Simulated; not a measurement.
# Ge: a line through an energy map

How does the energy of Ge (R-3, No. 148; 8 atoms in the cell) vary with lattice constant c, at lattice constant a (and b) = 9.663 Å?

Method: DFT LDA, scalar-relativistic, plane waves, PAW.

72 further runs of the same task are left out: 72 set aside as unsound or not needed.

### Step 1. The starting structure

Symmetry: R-3, No. 148, trigonal system. The conventional cell has a = 9.760 Å, b = 9.760 Å, c = 5.808 Å, α = 90.00°, β = 90.00°, γ = 120.00°. Ge (site symmetry 3) has 4 Ge at 2.46 to 2.51 Å as nearest neighbours. Ge (site symmetry 1) is surrounded by 4 Ge at 2.46 to 2.47 Å.

Structure file:

```xyz
8
Lattice="4.8801 2.8175 1.9361 -4.8801 2.8175 1.9361 0.0000 -5.6350 1.9361" Properties=species:S:1:pos:R:3 pbc="T T T"
Ge    0.0000    0.0000    4.1589
Ge    0.0000    0.0000    1.6493
Ge   -3.3986   -0.8742    2.4909
Ge    2.4564   -2.5061    2.4909
Ge    0.9422    3.3804    2.4909
Ge    3.3986    0.8742    3.3172
Ge   -2.4564    2.5061    3.3172
Ge   -0.9422   -3.3804    3.3172
```

It goes back to an entry of the Materials Project, which need not be the stable form.

This cell was relaxed beforehand with the same method: volume 19.97 Å³/atom, gap on the mesh none (metal).

### Step 2. Plan of the line

The energy is mapped over the lattice constants a and c of the conventional cell.

The axes are (1) lattice constant a (and b): 11 values from 9.272 to 10.248 Å; (2) lattice constant c: 11 values from 5.111 to 6.505 Å.

Nothing else is relaxed (fractional coordinates fixed). Energies count from the relaxed crystal. Points are written as (first, second).

### Step 3. The run at (9.663 Å, 5.111 Å)

input.yaml

```yaml
crystal:
  lattice:
    - [4.8313, 2.7893523555, 1.7037333333]
    - [-4.8313, 2.7893523555, 1.7037333333]
    - [0.0, -5.5787047111, 1.7037333333]
  atoms:
    - { symbol: Ge, position: [0.7160372198, 0.7160372198, 0.7160372198] }
    - { symbol: Ge, position: [0.2839627802, 0.2839627802, 0.2839627802] }
    - { symbol: Ge, position: [0.0289443365, 0.7253625346, 0.5322921793] }
    - { symbol: Ge, position: [0.5322921793, 0.0289443365, 0.7253625346] }
    - { symbol: Ge, position: [0.7253625346, 0.5322921793, 0.0289443365] }
    - { symbol: Ge, position: [0.9710556635, 0.2746374654, 0.4677078207] }
    - { symbol: Ge, position: [0.4677078207, 0.9710556635, 0.2746374654] }
    - { symbol: Ge, position: [0.2746374654, 0.4677078207, 0.9710556635] }
basis:
  ecutwfc: 420
kpoints:
  mp_grid: { grid: [9, 9, 9] }
hamiltonian:
  xc: lda
  pseudopotentials: { kind: paw, paw: { folder: soft_1 } }
scf:
  occupations: { method: gaussian, width: 0.15 }
output:
  forces: true
  stress: true
  eigenvalues: true
  write_density: true
  write_potential: true
  elf: true
  volumetric_format: npy
```

On the command line:

```bash
dft run input.yaml --threads 4 --pin off --max-ram 8192MiB --backend cpu --events-out ev --progress --plain --runs-dir out
```

Log, cut to the lines that bear on the results:

```text
Warning: <dir> the record states the generating functional pbe (its physics header spells it `PBE`), which answers neither for hamiltonian.xc's functional nor for the lda family's — results may be inconsistent (PPs are generated against a specific XC)
Warning: RAYON_NUM_THREADS=4 ignored (pool sized by the plan → 4); use --threads N
[...]
Pseudopotentials: kind: paw
Pseudopotential: Ge, paw, valence charge 14, recommended cutoff 420 eV (normal), <dir>
Functional definition: SPW92
[...]
Crystal: 8 atoms, lattice volume = 137.759 Å³
Basis set: ecut = 420 eV, 2699 PW (Γ)
Bands: 68, of which v1, the nominal top of the filled ones, is band 56 counted from 1 (55 counted from 0)
Symmetry: 6 space group operations
Space group: R-3 (ITA 148), of the structure as read, at distance tolerance 5.2e-5 Å
k-points: 125 of 729
[...]
SCF iter   1: F=—  HF=-33723.470420 eV  |F-HF|=—  |Δ(HF+E_count)|=         —  Δρ=4.04e-2  dr2=1.89e0  ethr=3.10e-3  ⟨swp⟩=6.3  Hψ=29870  notcnv=0  defer=17
[...]
SCF iter  10: F=-33723.017017 eV  HF=-33723.017017 eV  |F-HF|=3.64e-10  |Δ(HF+E_count)|=   1.78e-8  Δρ=1.87e-6  dr2=4.82e-9  ethr=8.93e-11  ⟨swp⟩=13.0  Hψ=55299  notcnv=0
[...]
SCF converged after 10 iterations
Free energy (F): -33723.017017 eV
[...]
E sigma→0 (E₀):  -33723.011075 eV
Entropy (-TS):   -0.011882 eV (-1.485 meV/atom)
Fermi energy:    11.890083 eV
[...]
--- Forces (eV/Å), atoms counted from 1 ---
  atom   1  Ge     0.00000000    -0.00000000     2.69615443
  atom   2  Ge    -0.00000000     0.00000000    -2.69615443
  atom   3  Ge    -0.40012653    -1.15242558     0.29270850
  atom   4  Ge     1.19809310     0.22969305     0.29270850
  atom   5  Ge    -0.79796656     0.92273253     0.29270850
  atom   6  Ge     0.40012653     1.15242558    -0.29270850
  atom   7  Ge    -1.19809310    -0.22969305    -0.29270850
  atom   8  Ge     0.79796656    -0.92273253    -0.29270850
[...]
--- Stress (GPa, compression-positive) ---
        9.894306      -0.000000       0.000000
        0.000000       9.894306      -0.000000
        0.000000      -0.000000      35.279309
  P = ⅓ Tr σ = 18.3560 GPa (183.560 kbar)
--- Band table (eV; the first three rows and the last of 125) ---
[...]
```

Wall time 8 s (4 threads of AMD EPYC 9R45 (Zen 5), shared host); peak memory 1.1 GiB.

The maps below are laid out on this run's own conventional cell (a, b, c = 9.663, 9.663, 5.111 Å).

Density in a lattice plane of the grid's cell (edges 9.66 and 9.66 Å, at 0.096 of the third edge), which holds Ge.

Values in e/Å³, 12 rows by 12 columns:
```
 0.20  0.16  0.47  0.64  0.48  0.30  0.21  0.20  0.12  0.11  0.16  0.24
 0.07  0.11  0.19  0.19  0.21  0.16  0.09  0.08  0.19  0.47  0.30  0.11
 0.13  0.12  0.08  0.12  0.37  0.34  0.12  0.20  0.64  0.83  0.17  0.08
 0.55  0.20  0.09  0.34  1.18  0.37  0.21  0.47  0.47  0.18  0.09  0.33
 2.43  0.21  0.15  0.36  0.34  0.16  0.30  0.32  0.11  0.06  0.30 19.12
 0.44  0.30  0.21  0.12  0.09  0.21  0.44  0.21  0.09  0.20  0.69  2.93
 0.32  0.47  0.19  0.08  0.20  3.28  2.93  0.33  0.63  0.69  0.33  0.21
 0.47  0.64  0.19  0.12  0.56 17.97  0.69  0.74 24.30  0.63  0.09  0.11
 0.81  0.48  0.11  0.13  0.32  0.30  0.20  0.58  0.74  0.21  0.06  0.17
 0.30  0.17  0.07  0.08  0.09  0.06  0.09  0.34  0.69  0.29  0.09  0.16
 0.25  0.20  0.12  0.16  0.17  0.11  0.21  3.89 18.09  0.33  0.08  0.11
 0.44  0.25  0.30  0.81  0.47  0.32  0.44  2.43  0.55  0.13  0.07  0.20
```
Columns run along the first of these edges and rows up along the second, over one cell in 12 and 12 even steps from the bottom left corner. Atoms in the plane (fractional): Ge at (0.93, 0.56), Ge at (0.44, 0.37), Ge at (0.63, 0.07).

ELF in the same plane.

Ten even steps from '0' (0.06) to '9' (0.73):
```
556655698667755531002465
333456886544322111245765
001356654321000134556641
000121123431001466556410
221100146653114786564112
543100466664247997641156
554103666653456886312565
354114666533456531015521
575334443125775200156241
875432100147875213697335
755531001454566556898667
678741014512269644687444
898741135231597322552015
866531256445885214530037
655410256656665568620146
665200233321247998630146
764100010000157655541146
764212233211364114641035
655555666545751425620035
556766678757853455200145
```
Columns run along the first of these edges and rows up along the second, over one cell in 24 and 20 even steps from the bottom left corner. Atoms in the plane (fractional): Ge at (0.93, 0.56), Ge at (0.44, 0.37), Ge at (0.63, 0.07).

Both are smooth fields of the valence electrons: close to the nuclei they are not physical.

Outside the cores ELF peaks at 0.75 on the Ge–Ge line, 1.3 Å from Ge.

Energy on the map's scale: 232 meV/atom.

### Step 4. Point (9.663 Å, 5.251 Å)

Changes to input.yaml since step 3:

```diff
@@ -2,5 +2,5 @@
   lattice:
-    - [4.8313, 2.7893523555, 1.7037333333]
-    - [-4.8313, 2.7893523555, 1.7037333333]
-    - [0.0, -5.5787047111, 1.7037333333]
+    - [4.8313, 2.7893523555, 1.7502]
+    - [-4.8313, 2.7893523555, 1.7502]
+    - [0.0, -5.5787047111, 1.7502]
   atoms:
@@ -27,5 +27 @@
   eigenvalues: true
-  write_density: true
-  write_potential: true
-  elf: true
-  volumetric_format: npy
```

On the command line:

```bash
dft run input.yaml --threads 4 --pin off --max-ram 8192MiB --backend cpu --events-out ev --progress --plain --runs-dir out
```

Log, cut to the lines that bear on the results:

```text
[...]
SCF converged after 9 iterations
Free energy (F): -33723.735141 eV
[...]
E sigma→0 (E₀):  -33723.730100 eV
Entropy (-TS):   -0.010082 eV (-1.260 meV/atom)
Fermi energy:    11.510207 eV
[...]
--- Forces (eV/Å), atoms counted from 1 ---
  atom   1  Ge    -0.00000000    -0.00000000     1.87393222
  atom   2  Ge     0.00000000     0.00000000    -1.87393222
  atom   3  Ge    -0.31104428    -0.79856810     0.24355463
  atom   4  Ge     0.84710240     0.12991180     0.24355463
  atom   5  Ge    -0.53605812     0.66865630     0.24355463
  atom   6  Ge     0.31104428     0.79856810    -0.24355463
  atom   7  Ge    -0.84710240    -0.12991180    -0.24355463
  atom   8  Ge     0.53605812    -0.66865630    -0.24355463
[...]
--- Stress (GPa, compression-positive) ---
        7.465063      -0.000001      -0.000000
        0.000001       7.465063      -0.000000
       -0.000000      -0.000000      26.119777
  P = ⅓ Tr σ = 13.6833 GPa (136.833 kbar)
--- Band table (eV; the first three rows and the last of 125) ---
[...]
```

Wall time 5.6 s (4 threads of AMD EPYC 9R45 (Zen 5), shared host); peak memory 1.2 GiB.

That is 143 meV/atom from the zero.

### Step 5. Grid point (9.663 Å, 5.390 Å)

Changes to input.yaml since step 4:

```diff
@@ -2,5 +2,5 @@
   lattice:
-    - [4.8313, 2.7893523555, 1.7502]
-    - [-4.8313, 2.7893523555, 1.7502]
-    - [0.0, -5.5787047111, 1.7502]
+    - [4.8313, 2.7893523555, 1.7966666667]
+    - [-4.8313, 2.7893523555, 1.7966666667]
+    - [0.0, -5.5787047111, 1.7966666667]
   atoms:
```

On the command line:

```bash
dft run input.yaml --threads 4 --pin off --max-ram 8192MiB --backend cpu --events-out ev --progress --plain --runs-dir out
```

Log, cut to the lines that bear on the results:

```text
[...]
SCF converged after 10 iterations
Free energy (F): -33724.251145 eV
[...]
E sigma→0 (E₀):  -33724.245818 eV
Entropy (-TS):   -0.010654 eV (-1.332 meV/atom)
Fermi energy:    11.149305 eV
[...]
--- Forces (eV/Å), atoms counted from 1 ---
  atom   1  Ge     0.00000000    -0.00000000     1.22506302
  atom   2  Ge    -0.00000000     0.00000000    -1.22506302
  atom   3  Ge    -0.23035780    -0.50362626     0.19279834
  atom   4  Ge     0.55133203     0.05231742     0.19279834
  atom   5  Ge    -0.32097423     0.45130884     0.19279834
  atom   6  Ge     0.23035780     0.50362626    -0.19279834
  atom   7  Ge    -0.55133203    -0.05231742    -0.19279834
  atom   8  Ge     0.32097423    -0.45130884    -0.19279834
[...]
--- Stress (GPa, compression-positive) ---
        5.624468      -0.000000       0.000000
        0.000000       5.624468      -0.000000
        0.000000      -0.000000      18.088111
  P = ⅓ Tr σ = 9.7790 GPa (97.790 kbar)
--- Band table (eV; the first three rows and the last of 125) ---
[...]
```

It took 6.7 s on 4 threads of AMD EPYC 9R45 (Zen 5), shared host; peak memory 1.2 GiB.

Energy on the map's scale: 78 meV/atom.

### Step 6. The run at (9.663 Å, 5.529 Å)

Changes to input.yaml since step 5:

```diff
@@ -2,5 +2,5 @@
   lattice:
-    - [4.8313, 2.7893523555, 1.7966666667]
-    - [-4.8313, 2.7893523555, 1.7966666667]
-    - [0.0, -5.5787047111, 1.7966666667]
+    - [4.8313, 2.7893523555, 1.8431333333]
+    - [-4.8313, 2.7893523555, 1.8431333333]
+    - [0.0, -5.5787047111, 1.8431333333]
   atoms:
@@ -27 +27,5 @@
   eigenvalues: true
+  write_density: true
+  write_potential: true
+  elf: true
+  volumetric_format: npy
```

On the command line:

```bash
dft run input.yaml --threads 4 --pin off --max-ram 8192MiB --backend cpu --events-out ev --progress --plain --runs-dir out
```

Log, cut to the lines that bear on the results:

```text
Warning: <dir> the record states the generating functional pbe (its physics header spells it `PBE`), which answers neither for hamiltonian.xc's functional nor for the lda family's — results may be inconsistent (PPs are generated against a specific XC)
Warning: RAYON_NUM_THREADS=4 ignored (pool sized by the plan → 4); use --threads N
[...]
[... 3 set-up lines as earlier in the session ...]
[...]
Crystal: 8 atoms, lattice volume = 149.031 Å³
Basis set: ecut = 420 eV, 2911 PW (Γ)
Bands: 68, of which v1, the nominal top of the filled ones, is band 56 counted from 1 (55 counted from 0)
[... 1 set-up line as earlier in the session ...]
Space group: R-3 (ITA 148), of the structure as read, at distance tolerance 5.3e-5 Å
k-points: 125 of 729
[...]
SCF iter   1: F=—  HF=-33724.970720 eV  |F-HF|=—  |Δ(HF+E_count)|=         —  Δρ=3.65e-2  dr2=1.67e0  ethr=3.10e-3  ⟨swp⟩=6.1  Hψ=30828  notcnv=0
[...]
SCF iter  10: F=-33724.592531 eV  HF=-33724.592531 eV  |F-HF|=5.52e-9  |Δ(HF+E_count)|=   5.54e-8  Δρ=2.05e-6  dr2=1.02e-8  ethr=8.93e-11  ⟨swp⟩=13.4  Hψ=54839  notcnv=0
[...]
SCF converged after 10 iterations
Free energy (F): -33724.592531 eV
[...]
E sigma→0 (E₀):  -33724.587121 eV
Entropy (-TS):   -0.010821 eV (-1.353 meV/atom)
Fermi energy:    10.793157 eV
[...]
--- Forces (eV/Å), atoms counted from 1 ---
  atom   1  Ge     0.00000000    -0.00000000     0.70403880
  atom   2  Ge     0.00000000     0.00000000    -0.70403880
  atom   3  Ge    -0.15890565    -0.26243748     0.14217150
  atom   4  Ge     0.30673035    -0.00639759     0.14217150
  atom   5  Ge    -0.14782470     0.26883507     0.14217150
  atom   6  Ge     0.15890565     0.26243748    -0.14217150
  atom   7  Ge    -0.30673035     0.00639759    -0.14217150
  atom   8  Ge     0.14782470    -0.26883507    -0.14217150
[...]
--- Stress (GPa, compression-positive) ---
        4.190358      -0.000000      -0.000000
        0.000000       4.190358      -0.000000
        0.000000      -0.000000      11.214653
  P = ⅓ Tr σ = 6.5318 GPa (65.318 kbar)
--- Band table (eV; the first three rows and the last of 125) ---
[...]
```

Run time: 7.6 s. Hardware: 4 threads of AMD EPYC 9R45 (Zen 5), shared host; peak memory 1.2 GiB.

Axes a, b and c in the maps are those of this run's conventional cell (a, b, c = 9.663, 9.663, 5.529 Å).

Density in a lattice plane of the grid's cell (edges 9.66 and 9.66 Å, at 0.096 of the third edge), which holds Ge.

Ten even steps from '0' (0.06 e/Å³) to '9' (32.87 e/Å³):
```
000000000000000000000000
000000000000000000000000
000000000000000000000000
000000000000000000000000
000000000000000000000000
000000000000000000000000
000000000000000000000000
000000000000000000000025
000000000000000000000195
000000000000000000000000
000000000000000000000000
000000000027100000000000
000000000184000152000000
000000000000000220000000
000000000000000000000000
000000000000000000000000
000000000000000000000000
000000000000000440000000
000000000000003920000000
000000000000000000000000
```
Columns run along the first of these edges and rows up along the second, over one cell in 24 and 20 even steps from the bottom left corner. Atoms in the plane (fractional): Ge at (0.93, 0.56), Ge at (0.44, 0.37), Ge at (0.63, 0.07).

ELF in the same plane.

Ten even steps from ' ' (0.06) to '@' (0.73):
```
++++****++**##@@%%**++####++++++--..    ..==++++
--::--==++**%%%%**====------::..  ..::--++****==
    ..--++++++==----::..        ::==++++****==..
      ........::--==--..      ==****++****==    
::::..      ..==****++--....==##%%******==..  ::
++==--      ==********==::--##@@@@%%**==....==**
++++==..  ::********++----==**%%%%**--..::++**++
--++==....==******++--::==++++++--..  ::++++::..
++##++::::======::....==####++::    ::****::==..
%%##++----::..    ..==##%%##++::..--##@@**----++
##++++++--..    ..==++==++****++++**%%@@%%****##
++##%%##==..  ..==++....::**@@**====**%%##======
%%@@%%##==....--++::--..++@@##--::::++++::  ..++
%%##**++--  ..++++====++%%%%++::..==++--    --##
**++++==..  ::++********##**++++##%%##::  ..++**
****++::    ..------::..::==##@@@@%%**--....++**
##**==..      ....      ..++##**++++**==....==**
****==::..::------::....--**==....==**==..  --++
++++++++++++****##++--++##++..==::++++::    --++
++++**##******##@@##++##%%++--==++++::    ..==++
```
Columns run along the first of these edges and rows up along the second, over one cell in 24 and 20 even steps from the bottom left corner. Atoms in the plane (fractional): Ge at (0.93, 0.56), Ge at (0.44, 0.37), Ge at (0.63, 0.07).

Both are smooth fields of the valence electrons: close to the nuclei they are not physical.

Outside the cores ELF peaks at 0.75 on the Ge–Ge line, 1.2 Å from Ge; 0.75 between the atoms, 1.3 Å from Ge.

That is 35 meV/atom from the zero.

### Step 7. Point (9.663 Å, 5.669 Å)

Changes to input.yaml since step 6:

```diff
@@ -2,5 +2,5 @@
   lattice:
-    - [4.8313, 2.7893523555, 1.8431333333]
-    - [-4.8313, 2.7893523555, 1.8431333333]
-    - [0.0, -5.5787047111, 1.8431333333]
+    - [4.8313, 2.7893523555, 1.8896]
+    - [-4.8313, 2.7893523555, 1.8896]
+    - [0.0, -5.5787047111, 1.8896]
   atoms:
```

On the command line:

```bash
dft run input.yaml --threads 4 --pin off --max-ram 8192MiB --backend cpu --events-out ev --progress --plain --runs-dir out
```

Log, cut to the lines that bear on the results:

```text
Warning: <dir> the record states the generating functional pbe (its physics header spells it `PBE`), which answers neither for hamiltonian.xc's functional nor for the lda family's — results may be inconsistent (PPs are generated against a specific XC)
Warning: RAYON_NUM_THREADS=4 ignored (pool sized by the plan → 4); use --threads N
[...]
[... 3 set-up lines as earlier in the session ...]
[...]
Crystal: 8 atoms, lattice volume = 152.788 Å³
Basis set: ecut = 420 eV, 2989 PW (Γ)
Bands: 68, of which v1, the nominal top of the filled ones, is band 56 counted from 1 (55 counted from 0)
[... 2 set-up lines as earlier in the session ...]
k-points: 125 of 729
[...]
SCF iter   1: F=—  HF=-33725.146662 eV  |F-HF|=—  |Δ(HF+E_count)|=         —  Δρ=3.52e-2  dr2=1.60e0  ethr=3.10e-3  ⟨swp⟩=6.0  Hψ=30457  notcnv=0
[...]
SCF iter  10: F=-33724.785543 eV  HF=-33724.785543 eV  |F-HF|=7.90e-9  |Δ(HF+E_count)|=   7.33e-8  Δρ=2.21e-6  dr2=1.36e-8  ethr=8.93e-11  ⟨swp⟩=13.6  Hψ=55186  notcnv=0
[...]
SCF converged after 10 iterations
Free energy (F): -33724.785543 eV
[...]
E sigma→0 (E₀):  -33724.780157 eV
Entropy (-TS):   -0.010770 eV (-1.346 meV/atom)
Fermi energy:    10.437765 eV
[...]
--- Forces (eV/Å), atoms counted from 1 ---
  atom   1  Ge    -0.00000000    -0.00000000     0.28740363
  atom   2  Ge     0.00000000     0.00000000    -0.28740363
  atom   3  Ge    -0.09592104    -0.06719962     0.09347011
  atom   4  Ge     0.10615709    -0.04947025     0.09347011
  atom   5  Ge    -0.01023606     0.11666986     0.09347011
  atom   6  Ge     0.09592104     0.06719962    -0.09347011
  atom   7  Ge    -0.10615709     0.04947025    -0.09347011
  atom   8  Ge     0.01023606    -0.11666986    -0.09347011
[...]
--- Stress (GPa, compression-positive) ---
        3.068580      -0.000000      -0.000000
        0.000000       3.068580      -0.000000
       -0.000000      -0.000000       5.418904
  P = ⅓ Tr σ = 3.8520 GPa (38.520 kbar)
--- Band table (eV; the first three rows and the last of 125) ---
[...]
```

Wall time 8.5 s (4 threads of AMD EPYC 9R45 (Zen 5), shared host); peak memory 1.2 GiB.

On the map this point reads 11 meV/atom.

### Step 8. The run at (9.663 Å, 5.808 Å)

Changes to input.yaml since step 7:

```diff
@@ -2,5 +2,5 @@
   lattice:
-    - [4.8313, 2.7893523555, 1.8896]
-    - [-4.8313, 2.7893523555, 1.8896]
-    - [0.0, -5.5787047111, 1.8896]
+    - [4.8313, 2.7893523555, 1.9360574366]
+    - [-4.8313, 2.7893523555, 1.9360574366]
+    - [0.0, -5.5787047111, 1.9360574366]
   atoms:
@@ -27,5 +27 @@
   eigenvalues: true
-  write_density: true
-  write_potential: true
-  elf: true
-  volumetric_format: npy
```

On the command line:

```bash
dft run input.yaml --threads 4 --pin off --max-ram 8192MiB --backend cpu --events-out ev --progress --plain --runs-dir out
```

Log, cut to the lines that bear on the results:

```text
[...]
SCF converged after 10 iterations
Free energy (F): -33724.854273 eV
[...]
E sigma→0 (E₀):  -33724.848961 eV
Entropy (-TS):   -0.010623 eV (-1.328 meV/atom)
Fermi energy:    10.082466 eV
[...]
--- Forces (eV/Å), atoms counted from 1 ---
  atom   1  Ge     0.00000000     0.00000000    -0.04365843
  atom   2  Ge     0.00000000    -0.00000000     0.04365843
  atom   3  Ge    -0.04034240     0.08757510     0.04808244
  atom   4  Ge    -0.05567106    -0.07872510     0.04808244
  atom   5  Ge     0.09601346    -0.00885000     0.04808244
  atom   6  Ge     0.04034240    -0.08757510    -0.04808244
  atom   7  Ge     0.05567106     0.07872510    -0.04808244
  atom   8  Ge    -0.09601346     0.00885000    -0.04808244
[...]
--- Stress (GPa, compression-positive) ---
        2.187181       0.000000      -0.000000
       -0.000000       2.187181       0.000000
       -0.000000       0.000000       0.596880
  P = ⅓ Tr σ = 1.6571 GPa (16.571 kbar)
--- Band table (eV; the first three rows and the last of 125) ---
[...]
```

It took 6.3 s on 4 threads of AMD EPYC 9R45 (Zen 5), shared host; peak memory 1.2 GiB.

That is 2.7 meV/atom from the zero.

### Step 9. Grid point (9.663 Å, 5.948 Å)

Changes to input.yaml since step 8:

```diff
@@ -2,5 +2,5 @@
   lattice:
-    - [4.8313, 2.7893523555, 1.9360574366]
-    - [-4.8313, 2.7893523555, 1.9360574366]
-    - [0.0, -5.5787047111, 1.9360574366]
+    - [4.8313, 2.7893523555, 1.9825333333]
+    - [-4.8313, 2.7893523555, 1.9825333333]
+    - [0.0, -5.5787047111, 1.9825333333]
   atoms:
```

On the command line:

```bash
dft run input.yaml --threads 4 --pin off --max-ram 8192MiB --backend cpu --events-out ev --progress --plain --runs-dir out
```

Log, cut to the lines that bear on the results:

```text
[...]
SCF converged after 10 iterations
Free energy (F): -33724.820276 eV
[...]
E sigma→0 (E₀):  -33724.814898 eV
Entropy (-TS):   -0.010756 eV (-1.344 meV/atom)
Fermi energy:    9.729588 eV
[...]
--- Forces (eV/Å), atoms counted from 1 ---
  atom   1  Ge    -0.00000000     0.00000000    -0.30496218
  atom   2  Ge     0.00000000    -0.00000000     0.30496218
  atom   3  Ge     0.00941740     0.20641142     0.00662476
  atom   4  Ge    -0.18346624    -0.09505000     0.00662476
  atom   5  Ge     0.17404883    -0.11136142     0.00662476
  atom   6  Ge    -0.00941740    -0.20641142    -0.00662476
  atom   7  Ge     0.18346624     0.09505000    -0.00662476
  atom   8  Ge    -0.17404883     0.11136142    -0.00662476
[...]
--- Stress (GPa, compression-positive) ---
        1.483998       0.000000       0.000000
       -0.000000       1.483998       0.000000
        0.000000       0.000000      -3.357692
  P = ⅓ Tr σ = -0.1299 GPa (-1.299 kbar)
--- Band table (eV; the first three rows and the last of 125) ---
[...]
```

It took 7.4 s on 4 threads of AMD EPYC 9R45 (Zen 5), shared host; peak memory 1.2 GiB.

On the map this point reads 7 meV/atom.

(Continued in part 2 of 2.)
